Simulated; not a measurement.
## LiNi2P2: convergence with k mesh

LiNi2P2:

```
CELL_PARAMETERS angstrom
-1.88200 1.88200 4.60100
1.88200 -1.88200 4.60100
1.88200 1.88200 -4.60100
ATOMIC_POSITIONS crystal
Ni 0.25000 0.75000 0.50000
Ni 0.75000 0.25000 0.50000
P 0.61720 0.61720 0.00000
P 0.38280 0.38280 0.00000
Li 0.00000 0.00000 0.00000
```

| Property | Result |
| --- | --- |
| Program | unnamed code |
| Task | convergence study |
| Functional | r2SCAN |
| Potentials or basis | built-in PAW |
| Cutoff | 500 eV (not typed: the program's choice for these potentials) |
| k mesh | 3 × 3 × 3 |
| Occupations | fermi-dirac, width 0.1 eV |
| Spin | collinear spin, ferromagnetic start |
| Starting moments | [1.0, 1.0, 0.0, 0.0, 0.0] μB |
| Hubbard terms | Ni d U = 7 eV |

These are the settings of the first run; the series varies k mesh, with any setting tied to it.

Hardware: 2 threads of Arm Neoverse V1, on a shared host.

Problem. The values tried are 3 × 3 × 3, 4 × 4 × 4, 5 × 5 × 5, 6 × 6 × 6, 7 × 7 × 7, 9 × 9 × 9, 11 × 11 × 11, 14 × 14 × 14, loosest first. From which on does the energy stay within 1 meV/atom of the tightest run that finished?

Solution. From 9 × 9 × 9 on.

| k mesh | energy less the tightest run, at zero smearing (meV/atom) | pressure (GPa) | largest force (eV/Å) | absolute moment (μB) | SCF cycles | CPU time (s) | peak memory (GiB) |
| --- | --- | --- | --- | --- | --- | --- | --- |
| 3 × 3 × 3 | 42.69 | -3.51 | 0.502 | 0.57 | 48 | 130 | 0.67 |
| 4 × 4 × 4 | 14.10 | -3.42 | 0.384 | 0.00 | 50 | 160 | 0.69 |
| 5 × 5 × 5 | 6.51 | -3.53 | 0.164 | 0.00 | 43 | 160 | 0.78 |
| 6 × 6 × 6 | 0.18 | -3.74 | 0.114 | 0.00 | 37 | 200 | 0.95 |
| 7 × 7 × 7 | 1.28 | -3.70 | 0.131 | 0.00 | 37 | 280 | 1.2 |
| 9 × 9 × 9 | -0.57 | -3.75 | 0.139 | 0.00 | 38 | 530 | 1.9 |
| 11 × 11 × 11 | 0.00 | -3.77 | 0.157 | 0.00 | 38 | 950 | 3 |
| 14 × 14 × 14 | timed out after 560 s | - | - | - | - | - | - |

Against the tightest run, the pressure stays within 0.1 GPa from 6 × 6 × 6 on; the absolute moment stays within 0.02 μB from 4 × 4 × 4 on. Not settled before the last step: the largest force (to 0.005 eV/Å). Meshes of other sizes hit other points, so gaps and Fermi surfaces needn't settle smoothly. The tightest run that finished is the yardstick and may itself not be fully converged.

Caveat, for the tightest run too: the magnetic or orbital state may not be the lowest; the PAW data sets come from PBE, with cores solved anew for the run's functional, which leaves a small shift of forces and pressure; the U is typed as a test and isn't derived for this compound; the starting moments weren't kept. The state reached can hang on the start; a lower one may exist.
